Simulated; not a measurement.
# C10H23P: one molecule under many settings, part 3 of 3

Gaussian basis; the settings change from run to run. The steps go on from the part before.

## (10) B2GP-PLYP/aug-cc-pVTZ

Set apart from the defaults: charge -1, multiplicity 2, a point charge of 0.50 e beside it, high accuracy.

Contents of in.yaml:

```yaml
crystal:
  periodic: [false, false, false]
  atoms:
    - {symbol: C, position_ang: [0.740346, 0.365187, 2.301219]}
    - {symbol: C, position_ang: [0.421577, 1.331426, 1.169427]}
    - {symbol: C, position_ang: [-0.395407, 2.523850, 1.663994]}
    - {symbol: P, position_ang: [-0.328265, 0.639064, -0.400374]}
    - {symbol: C, position_ang: [-1.474455, -0.702333, 0.206070]}
    - {symbol: C, position_ang: [-2.572655, -0.096263, 1.073717]}
    - {symbol: C, position_ang: [-2.120889, -1.434568, -0.964857]}
    - {symbol: C, position_ang: [1.098914, -0.303109, -1.223040]}
    - {symbol: C, position_ang: [0.736114, -0.411469, -2.707426]}
    - {symbol: C, position_ang: [2.367197, 0.542773, -1.129401]}
    - {symbol: C, position_ang: [1.390744, -1.693435, -0.669285]}
    - {symbol: H, position_ang: [-0.155927, -0.129480, 2.682114]}
    - {symbol: H, position_ang: [1.441996, -0.412179, 1.996406]}
    - {symbol: H, position_ang: [1.192278, 0.903428, 3.140928]}
    - {symbol: H, position_ang: [1.366881, 1.748223, 0.809089]}
    - {symbol: H, position_ang: [-1.361479, 2.225703, 2.074551]}
    - {symbol: H, position_ang: [0.147950, 3.047615, 2.456872]}
    - {symbol: H, position_ang: [-0.587050, 3.232243, 0.855764]}
    - {symbol: H, position_ang: [-0.910035, -1.423602, 0.807114]}
    - {symbol: H, position_ang: [-2.193629, 0.307062, 2.012201]}
    - {symbol: H, position_ang: [-3.315122, -0.861092, 1.321447]}
    - {symbol: H, position_ang: [-3.089758, 0.710233, 0.545704]}
    - {symbol: H, position_ang: [-1.407185, -2.012211, -1.551846]}
    - {symbol: H, position_ang: [-2.616471, -0.729984, -1.639008]}
    - {symbol: H, position_ang: [-2.879040, -2.131629, -0.594648]}
    - {symbol: H, position_ang: [1.541428, -0.921068, -3.248271]}
    - {symbol: H, position_ang: [0.601038, 0.578722, -3.147935]}
    - {symbol: H, position_ang: [-0.183450, -0.973057, -2.875313]}
    - {symbol: H, position_ang: [3.123835, 0.136110, -1.808607]}
    - {symbol: H, position_ang: [2.185408, 1.580831, -1.423539]}
    - {symbol: H, position_ang: [2.794887, 0.539021, -0.124829]}
    - {symbol: H, position_ang: [1.679412, -1.666968, 0.382339]}
    - {symbol: H, position_ang: [2.222292, -2.141139, -1.225517]}
    - {symbol: H, position_ang: [0.538518, -2.367904, -0.765093]}
basis:
  gaussian: {orbitals: aug-cc-pVTZ, point_charges: [{charge: 0.50, position_ang: [5.725, -0.727, -0.119]}]}
total_charge: -1
magnetization: {spin_polarized: true, initial_magnetization: 1}
hamiltonian: {xc: {name: B2GP-PLYP}}
accuracy: high
output: {forces: true}
```

Run with:

```bash
dft run in.yaml --threads 11 --pin off --events-out ev --progress --plain --max-ram 166912MiB --backend cuda --devices 0, --max-vram 75GiB
```

The program printed:

```text
Functional definition: B2GP-PLYP
  name "B2GP-PLYP"
  cite "Karton, Tarnopolsky, Lamère, Schatz & Martin, J. Phys. Chem. A 112, 12868 (2008) doi:10.1021/jp801805p"
  cite "Becke, Phys. Rev. A 38, 3098 (1988) doi:10.1103/PhysRevA.38.3098"
  cite "Lee, Yang & Parr, Phys. Rev. B 37, 785 (1988) doi:10.1103/PhysRevB.37.785"
  parameter a = 0.65
  parameter c = 0.36
  exchange = (1 - a)*b88_x + a*exact_x
  correlation = (1 - c)*lyp_c + c*(mp2_os + mp2_ss)
15085 factors; integrals over basis functions are off by at most 2.3e-8 eV
mean field evaluation 1: about -19988.6127 eV, gradient 5.1e1 eV
mean field evaluation 2: about -19988.8715 eV, gradient 5.1e1 eV
mean field evaluation 4: about -20002.3503 eV, gradient 4.6e0 eV
mean field evaluation 8: about -20002.5533 eV, gradient 5.7e-1 eV
mean field evaluation 16: about -20002.5663 eV, gradient 4.7e-3 eV
mean field evaluation 32: about -20002.5663 eV, gradient 1.6e-6 eV
mean field -20002.56626734 eV, -735.0807520983 hartree, gradient 6.9e-8 eV, S^2 0.750044; 0 other end points of the search recorded, 0 dependent functions left out
15 core orbitals not correlated: weight in the atoms' cores, before any rotation towards them, 1.000 or more for the frozen orbitals, at most 0.000 for the correlated occupied ones
reference -20002.56631679 eV, -735.0807539155 hartree; 35, 34 occupied and 989, 990 virtual orbitals, 15085 factors
second order -62.14974755 eV of doubles, -0.00000000 eV of singles
the calculation of the forces begins
Total energy: -20024.94022591 eV, -735.9029799101 hartree
Atom 0 at     0.740346     0.365187     2.301219 Å, force     0.048514    -0.187157     0.231519 eV/Å
Atom 1 at     0.421577     1.331426     1.169427 Å, force     0.281492     0.074472    -0.076306 eV/Å
Atom 2 at    -0.395407     2.523850     1.663994 Å, force    -0.099117     0.220490     0.107173 eV/Å
Atom 3 at    -0.328265     0.639064    -0.400374 Å, force    -0.001840     0.070462    -0.124117 eV/Å
Atom 4 at    -1.474455    -0.702333     0.206070 Å, force     0.091638    -0.148492     0.147155 eV/Å
Atom 5 at    -2.572655    -0.096263     1.073717 Å, force    -0.212080     0.064089     0.166110 eV/Å
Atom 6 at    -2.120889    -1.434568    -0.964857 Å, force    -0.119736    -0.158527    -0.193044 eV/Å
Atom 7 at     1.098914    -0.303109    -1.223040 Å, force     0.012269     0.056225    -0.065308 eV/Å
Atom 8 at     0.736114    -0.411469    -2.707426 Å, force    -0.065113    -0.053292    -0.266166 eV/Å
Atom 9 at     2.367197     0.542773    -1.129401 Å, force     0.287437     0.043155     0.038904 eV/Å
Atom 10 at     1.390744    -1.693435    -0.669285 Å, force     0.091437    -0.267750     0.081911 eV/Å
Atom 11 at    -0.155927    -0.129480     2.682114 Å, force     0.088554     0.068168    -0.043919 eV/Å
Atom 12 at     1.441996    -0.412179     1.996406 Å, force    -0.073498     0.146998     0.030236 eV/Å
Atom 13 at     1.192278     0.903428     3.140928 Å, force    -0.027976    -0.067761    -0.113073 eV/Å
Atom 14 at     1.366881     1.748223     0.809089 Å, force    -0.121522    -0.085513     0.072308 eV/Å
Atom 15 at    -1.361479     2.225703     2.074551 Å, force     0.120050     0.033619    -0.048593 eV/Å
Atom 16 at     0.147950     3.047615     2.456872 Å, force    -0.054199    -0.058832    -0.090358 eV/Å
Atom 17 at    -0.587050     3.232243     0.855764 Å, force     0.031946    -0.079624     0.102415 eV/Å
Atom 18 at    -0.910035    -1.423602     0.807114 Å, force    -0.086888     0.088237    -0.084052 eV/Å
Atom 19 at    -2.193629     0.307062     2.012201 Å, force    -0.049523    -0.049564    -0.130036 eV/Å
Atom 20 at    -3.315122    -0.861092     1.321447 Å, force     0.073064     0.080027    -0.021961 eV/Å
Atom 21 at    -3.089758     0.710233     0.545704 Å, force     0.063024    -0.096013     0.056454 eV/Å
Atom 22 at    -1.407185    -2.012211    -1.551846 Å, force    -0.096753     0.093663     0.088282 eV/Å
Atom 23 at    -2.616471    -0.729984    -1.639008 Å, force     0.058212    -0.076813     0.084969 eV/Å
Atom 24 at    -2.879040    -2.131629    -0.594648 Å, force     0.076500     0.071253    -0.035618 eV/Å
Atom 25 at     1.541428    -0.921068    -3.248271 Å, force    -0.085401     0.064830     0.091324 eV/Å
Atom 26 at     0.601038     0.578722    -3.147935 Å, force     0.033209    -0.108249     0.051435 eV/Å
Atom 27 at    -0.183450    -0.973057    -2.875313 Å, force     0.101232     0.056523     0.008289 eV/Å
Atom 28 at     3.123835     0.136110    -1.808607 Å, force    -0.050873     0.054342     0.175239 eV/Å
Atom 29 at     2.185408     1.580831    -1.423539 Å, force     0.014817    -0.081949     0.025270 eV/Å
Atom 30 at     2.794887     0.539021    -0.124829 Å, force     0.025494    -0.033438    -0.217669 eV/Å
Atom 31 at     1.679412    -1.666968     0.382339 Å, force     0.009980    -0.013095    -0.163187 eV/Å
Atom 32 at     2.222292    -2.141139    -1.225517 Å, force    -0.070001     0.108493     0.107585 eV/Å
Atom 33 at     0.538518    -2.367904    -0.765093 Å, force     0.074976     0.067855     0.005807 eV/Å
Dipole moment:    -5.115145     0.470456     0.180247 e Å
```

Wall time 1.9 min (1 × H100 with 11 threads of AMD EPYC 7R13, shared host); peak host memory 74 GiB.

Largest force 0.302 eV/Å, ⟨S²⟩ 0.750.

## (11) The runs in one table

```
                level  charge  multiplicity               geometry  functions  energy (eV)     time
 CAM-B3LYP/def2-TZVPP       0             1                relaxed        674   -20056.510     15 s
       B97M-V/cc-pVDZ       0             1                relaxed        273   -20033.576    2.9 s
   wB97M-V/def2-TZVPP       0             1                 shaken        674   -20003.708      5 s
 wB97X-V/ANO-RCC-VTZP       0             1                 shaken        656   -20022.471    8.5 s
    r2SCAN50/def2-SVP       1             2                relaxed        273   -20008.096    6.5 s
           HF/pcseg-2       0             1                 shaken        656   -19942.585    1.9 s
    r2SCAN0/6-31++G**       0             1                 shaken        351   -20001.693      3 s
       BLYP/6-31++G**       0             1                 scaled        351   -20027.441    2.3 s
B2GP-PLYP/aug-cc-pVTZ      -1             2  relaxed, point charge       1039   -20024.940  1.9 min
```

## (12) Results

What follows sums up all 3 parts.

```
                                         quantity                           value
                                             runs                               9
                                         quickest               HF/pcseg-2, 1.9 s
                                          slowest  B2GP-PLYP/aug-cc-pVTZ, 1.9 min
spread of total energies, same state and geometry                         22.9 eV
```

**Reading.** Run time spans a factor of 61, from HF/pcseg-2 to B2GP-PLYP/aug-cc-pVTZ. The jobs differ in tasks and options as well as level. Some of these runs are scalar-relativistic and others not, which shifts the totals of all-electron atoms past neon by eV; core potentials, where a basis has them, take the core out of the total altogether. At the PBE0-D4/def2-TZVP geometry and in the same state, runs without warnings or point charges leave forces up to 0.45 eV/Å (B97M-V/cc-pVDZ), against 61.5 eV/Å where the atoms were moved.
